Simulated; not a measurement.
# Ca: single points about a listed cell, part 2 of 2

A set of self-consistent runs on Ca under further strains and shifts, swapped elements, distortions that keep the symmetry, to map its energy surface near the listed cell.

DFT PBE, scalar-relativistic, plane waves, PAW.

### Step 6. One element swapped, cell strained: Ca → Be, first probe

The change: Be takes all sites of Ca, and lengths are scaled by 0.727 as a first guess of the size; strain xx, yy, zz, yz, xz, xy = -2.7, -2.7, -2.7, +0.0, +0.0, +0.0 %.

Contents of input.yaml:

```yaml
crystal:
  lattice:
    - [-2.6330698142, 2.6366004679, 2.3553678417]
    - [2.6330698142, -2.6366004679, 2.3553678417]
    - [2.6330698142, 2.6366004679, -2.3553678417]
  atoms:
    - { symbol: Be, position: [0.17042253, 0.67082988, 0.84125241] }
    - { symbol: Be, position: [0.82957747, 0.32917012, 0.15874759] }
    - { symbol: Be, position: [0.67042253, 0.82917012, 0.49959265] }
    - { symbol: Be, position: [0.32957747, 0.17082988, 0.50040735] }
basis:
  ecutwfc: 420
kpoints:
  mp_grid: { grid: [6, 6, 6] }
hamiltonian:
  xc: pbe
scf:
  occupations: { method: gaussian, width: 0.1 }
output:
  forces: true
  stress: true
  eigenvalues: true
```

What it wrote, shortened:

```text
Warning: RAYON_NUM_THREADS=1 ignored (pool sized by the plan → 1); use --threads N
[...]
Pseudopotentials: kind: paw
Pseudopotential: Be, paw, valence charge 2, recommended cutoff 420 eV (normal), Be.paw
Functional definition: PBE
[...]
Crystal: 4 atoms, lattice volume = 65.407 Å³
Basis set: ecut = 420 eV, 1287 PW (Γ), exchange–correlation on 60×60×60 points (8 copies of the dense FFT grid, shifted against one another)
Bands: 8, of which v1, the nominal top of the filled ones, is band 4 counted from 1 (3 counted from 0)
Symmetry: 8 space group operations
Space group: Ibam (ITA 72), of the structure as read, at distance tolerance 4.0e-5 Å
k-points: 46 of 216
[...]
SCF iter   1: F=—  HF=-366.701754 eV  |F-HF|=—  |Δ(HF+E_count)|=         —  Δρ=2.23e-3  dr2=5.83e-3  ethr=1.77e-3  ⟨swp⟩=4.8  Hψ=2626  notcnv=0
[...]
SCF iter   6: F=-366.700281 eV  HF=-366.700281 eV  |F-HF|=4.09e-12  |Δ(HF+E_count)|=  2.16e-10  Δρ=7.38e-8  dr2=2.95e-12  ethr=3.08e-12  ⟨swp⟩=1.1  Hψ=1135  notcnv=0
[...]
SCF converged after 6 iterations
Free energy (F): -366.700281 eV
[...]
E sigma→0 (E₀):  -366.698644 eV
Entropy (-TS):   -0.003274 eV (-0.818 meV/atom)
Fermi energy:    2.383101 eV
[...]
--- Forces (eV/Å), atoms counted from 1 ---
  atom   1  Be    -0.29934638    -0.29626039    -0.00000000
  atom   2  Be     0.29934638     0.29626039     0.00000000
  atom   3  Be     0.29934638    -0.29626039     0.00000000
  atom   4  Be    -0.29934638     0.29626039    -0.00000000
[...]
--- Stress (GPa, compression-positive) ---
      -21.659935      -0.000000      -0.000000
       -0.000000     -21.746614      -0.000000
       -0.000000      -0.000000     -26.025960
  P = ⅓ Tr σ = -23.1442 GPa (-231.442 kbar)
--- Band table (eV; the first three rows and the last of 46) ---
  k-point 0: bands = ["-4.9274", "2.7179", "3.4040", "3.4045", "4.0581", "4.0649", "4.8410", "5.1600"]
[...]
```

It took 0.82 s on 1 thread of an x86-64 CPU, shared host; peak memory 0.37 GiB.

### Step 7. Substitution of an element, cell strained: Ca → Be

input.yaml: that of step 6 with these lines changed.

```diff
@@ -13,3 +13,3 @@
 kpoints:
-  mp_grid: { grid: [6, 6, 6] }
+  mp_grid: { grid: [12, 12, 12] }
 hamiltonian:
```

What it wrote, shortened:

```text
Warning: RAYON_NUM_THREADS=1 ignored (pool sized by the plan → 1); use --threads N
[...]
Pseudopotentials: kind: paw
Pseudopotential: Be, paw, valence charge 2, recommended cutoff 420 eV (normal), Be.paw
Functional definition: PBE
[...]
Crystal: 4 atoms, lattice volume = 65.407 Å³
Basis set: ecut = 420 eV, 1287 PW (Γ), exchange–correlation on 60×60×60 points (8 copies of the dense FFT grid, shifted against one another)
Bands: 8, of which v1, the nominal top of the filled ones, is band 4 counted from 1 (3 counted from 0)
Symmetry: 8 space group operations
Space group: Ibam (ITA 72), of the structure as read, at distance tolerance 4.0e-5 Å
k-points: 280 of 1728
[...]
SCF iter   1: F=—  HF=-366.696723 eV  |F-HF|=—  |Δ(HF+E_count)|=         —  Δρ=2.24e-3  dr2=5.89e-3  ethr=1.77e-3  ⟨swp⟩=4.9  Hψ=16065  notcnv=0
[...]
SCF iter   6: F=-366.695180 eV  HF=-366.695180 eV  |F-HF|=2.16e-12  |Δ(HF+E_count)|=   1.11e-8  Δρ=4.10e-7  dr2=1.26e-10  ethr=1.36e-10  ⟨swp⟩=1.3  Hψ=6940  notcnv=0
[...]
SCF converged after 6 iterations
Free energy (F): -366.695180 eV
[...]
E sigma→0 (E₀):  -366.692717 eV
Entropy (-TS):   -0.004926 eV (-1.232 meV/atom)
Fermi energy:    2.451055 eV
[...]
--- Forces (eV/Å), atoms counted from 1 ---
  atom   1  Be    -0.30297337    -0.30000617    -0.00000000
  atom   2  Be     0.30297337     0.30000617     0.00000000
  atom   3  Be     0.30297337    -0.30000617     0.00000000
  atom   4  Be    -0.30297337     0.30000617    -0.00000000
[...]
--- Stress (GPa, compression-positive) ---
      -21.599026      -0.000000      -0.000000
       -0.000000     -21.650672      -0.000000
       -0.000000      -0.000000     -25.942609
  P = ⅓ Tr σ = -23.0641 GPa (-230.641 kbar)
--- Band table (eV; the first three rows and the last of 280) ---
  k-point 0: bands = ["-4.9278", "2.7178", "3.4038", "3.4043", "4.0553", "4.0621", "4.8427", "5.1599"]
[...]
```

It took 4.5 s on 1 thread of an x86-64 CPU, shared host; peak memory 0.49 GiB.

### Step 8. Substitution of an element, cell strained: Ca → Sr, first probe

The change: Sr takes all sites of Ca, and lengths are scaled by 1.065 as a first guess of the size; strain xx, yy, zz, yz, xz, xy = -5.9, -3.5, -2.4, +0.0, +0.0, +0.0 %; atoms moved by 0.10 Å root mean square, at most 0.10 Å.

Contents of input.yaml:

```yaml
crystal:
  lattice:
    - [-3.7294022031, 3.8311725513, 3.4623763623]
    - [3.7294022031, -3.8311725513, 3.4623763623]
    - [3.7294022031, 3.8311725513, -3.4623763623]
  atoms:
    - { symbol: Sr, position: [0.1630613446, 0.6820573127, 0.8451186573] }
    - { symbol: Sr, position: [0.8369386554, 0.3179426873, 0.1548813427] }
    - { symbol: Sr, position: [0.6630613446, 0.8179426873, 0.4810040319] }
    - { symbol: Sr, position: [0.3369386554, 0.1820573127, 0.5189959681] }
basis:
  ecutwfc: 420
kpoints:
  mp_grid: { grid: [4, 4, 4] }
hamiltonian:
  xc: pbe
scf:
  occupations: { method: gaussian, width: 0.1 }
output:
  forces: true
  stress: true
  eigenvalues: true
```

What it wrote, shortened:

```text
[...]
SCF converged after 7 iterations
Free energy (F): -14176.112885 eV
[...]
E sigma→0 (E₀):  -14176.101576 eV
Entropy (-TS):   -0.022619 eV (-5.655 meV/atom)
Fermi energy:    5.723020 eV
[...]
--- Forces (eV/Å), atoms counted from 1 ---
  atom   1  Sr     0.17962463     0.04572476     0.00000000
  atom   2  Sr    -0.17962463    -0.04572476     0.00000000
  atom   3  Sr    -0.17962463     0.04572476     0.00000000
  atom   4  Sr     0.17962463    -0.04572476    -0.00000000
[...]
--- Stress (GPa, compression-positive) ---
        2.033887      -0.000000      -0.000000
       -0.000000       2.650622       0.000000
       -0.000000       0.000000       1.580238
  P = ⅓ Tr σ = 2.0882 GPa (20.882 kbar)
--- Band table (eV; the first three rows and the last of 18) ---
  k-point 0: bands = ["-30.6219", "-30.5883", "-30.5720", "-30.5704", "-12.8297", "-12.7103", "-12.6955", "-12.6811", "-12.6764", "-12.6659", "-12.6589", "-12.5188", "-12.5027", "-12.4512", "-12.4507", "-12.4505", "2.0378", "5.4110", "5.6813", "5.8022", "5.9517", "6.2387", "6.5845", "6.8696"]
[...]
```

Wall time 2.3 s (1 thread of an x86-64 CPU, shared host); peak memory 0.46 GiB.

### Step 9. Substitution of an element, cell strained: Ca → Sr

input.yaml: that of step 8 with these lines changed.

```diff
@@ -13,3 +13,3 @@
 kpoints:
-  mp_grid: { grid: [4, 4, 4] }
+  mp_grid: { grid: [8, 8, 8] }
 hamiltonian:
@@ -22 +22,2 @@
   eigenvalues: true
+  populations: true
```

What it wrote, shortened:

```text
Warning: RAYON_NUM_THREADS=1 ignored (pool sized by the plan → 1); use --threads N
[...]
Pseudopotentials: kind: paw
Pseudopotential: Sr, paw, valence charge 10, recommended cutoff 420 eV (normal), Sr.paw
Functional definition: PBE
[...]
Crystal: 4 atoms, lattice volume = 197.882 Å³
Basis set: ecut = 420 eV, 3875 PW (Γ), exchange–correlation on 90×90×90 points (8 copies of the dense FFT grid, shifted against one another)
Bands: 24, of which v1, the nominal top of the filled ones, is band 20 counted from 1 (19 counted from 0)
Symmetry: 8 space group operations
Space group: Ibam (ITA 72), of the structure as read, at distance tolerance 5.8e-5 Å
k-points: 95 of 512
[...]
SCF iter   1: F=—  HF=-14176.119773 eV  |F-HF|=—  |Δ(HF+E_count)|=         —  Δρ=2.56e-3  dr2=4.62e-2  ethr=1.77e-3  ⟨swp⟩=8.4  Hψ=12020  notcnv=0
[...]
SCF iter   7: F=-14176.112429 eV  HF=-14176.112429 eV  |F-HF|=2.86e-9  |Δ(HF+E_count)|=   1.95e-8  Δρ=3.13e-6  dr2=1.19e-8  ethr=2.50e-10  ⟨swp⟩=8.1  Hψ=12017  notcnv=0
[...]
SCF converged after 7 iterations
Free energy (F): -14176.112429 eV
[...]
E sigma→0 (E₀):  -14176.102753 eV
Entropy (-TS):   -0.019351 eV (-4.838 meV/atom)
Fermi energy:    5.719182 eV
[...]
--- Forces (eV/Å), atoms counted from 1 ---
  atom   1  Sr     0.17497981     0.04887667     0.00000000
  atom   2  Sr    -0.17497981    -0.04887667     0.00000000
  atom   3  Sr    -0.17497981     0.04887667     0.00000000
  atom   4  Sr     0.17497981    -0.04887667    -0.00000000
[...]
--- Stress (GPa, compression-positive) ---
        2.095652      -0.000000      -0.000000
       -0.000000       2.746576       0.000000
       -0.000000       0.000000       1.472532
  P = ⅓ Tr σ = 2.1049 GPa (21.049 kbar)
--- Band table (eV; the first three rows and the last of 95) ---
[... band rows left out ...]
[...]
--- Löwdin populations: 4 sites ---
  site symbol       q [e]
     0     Sr      9.5121
     1     Sr      9.5121
     2     Sr      9.5121
     3     Sr      9.5121
  spilling = 0.048790 (of n_electrons = 40.000000)
```

Run time: 12 s. Hardware: 1 thread of an x86-64 CPU, shared host; peak memory 0.65 GiB.

Per atom:

```
atom  Löwdin electrons
 Sr1              9.51
 Sr2              9.51
 Sr3              9.51
 Sr4              9.51
```

The Löwdin counts miss 1.95 of the 40 electrons, which the atomic orbitals do not span, so they are no charges.

### Step 10. Summary of results

This closing draws on all 2 parts.

```
step                                                case  energy (meV/atom)  pressure (GPa)  largest force (eV/Å)  gap on the mesh (eV)
   2                      a distortion of lower symmetry               +0.0            -0.7                  0.18                  0.00
   4         one element swapped, cell strained: Ca → Be                n/a           -22.0                  0.43                  0.00
   5                     a change within the space group              +41.0             0.8                  0.46                  0.00
   7  substitution of an element, cell strained: Ca → Be                n/a           -23.1                  0.43                  0.00
   9  substitution of an element, cell strained: Ca → Sr                n/a             2.1                  0.18                  0.00
```

Energies are counted from step 2, with the smearing taken to zero. Other atoms or functionals have another zero of energy (n/a). A gap of 0.00 means none on the mesh at this level.

**Reading.** Among the distorted cells of the listed formula and level the largest force, 0.46 eV/Å, comes in step 5, shared by 4 atoms. The distorted cells of the listed formula and level show no gap on the mesh.
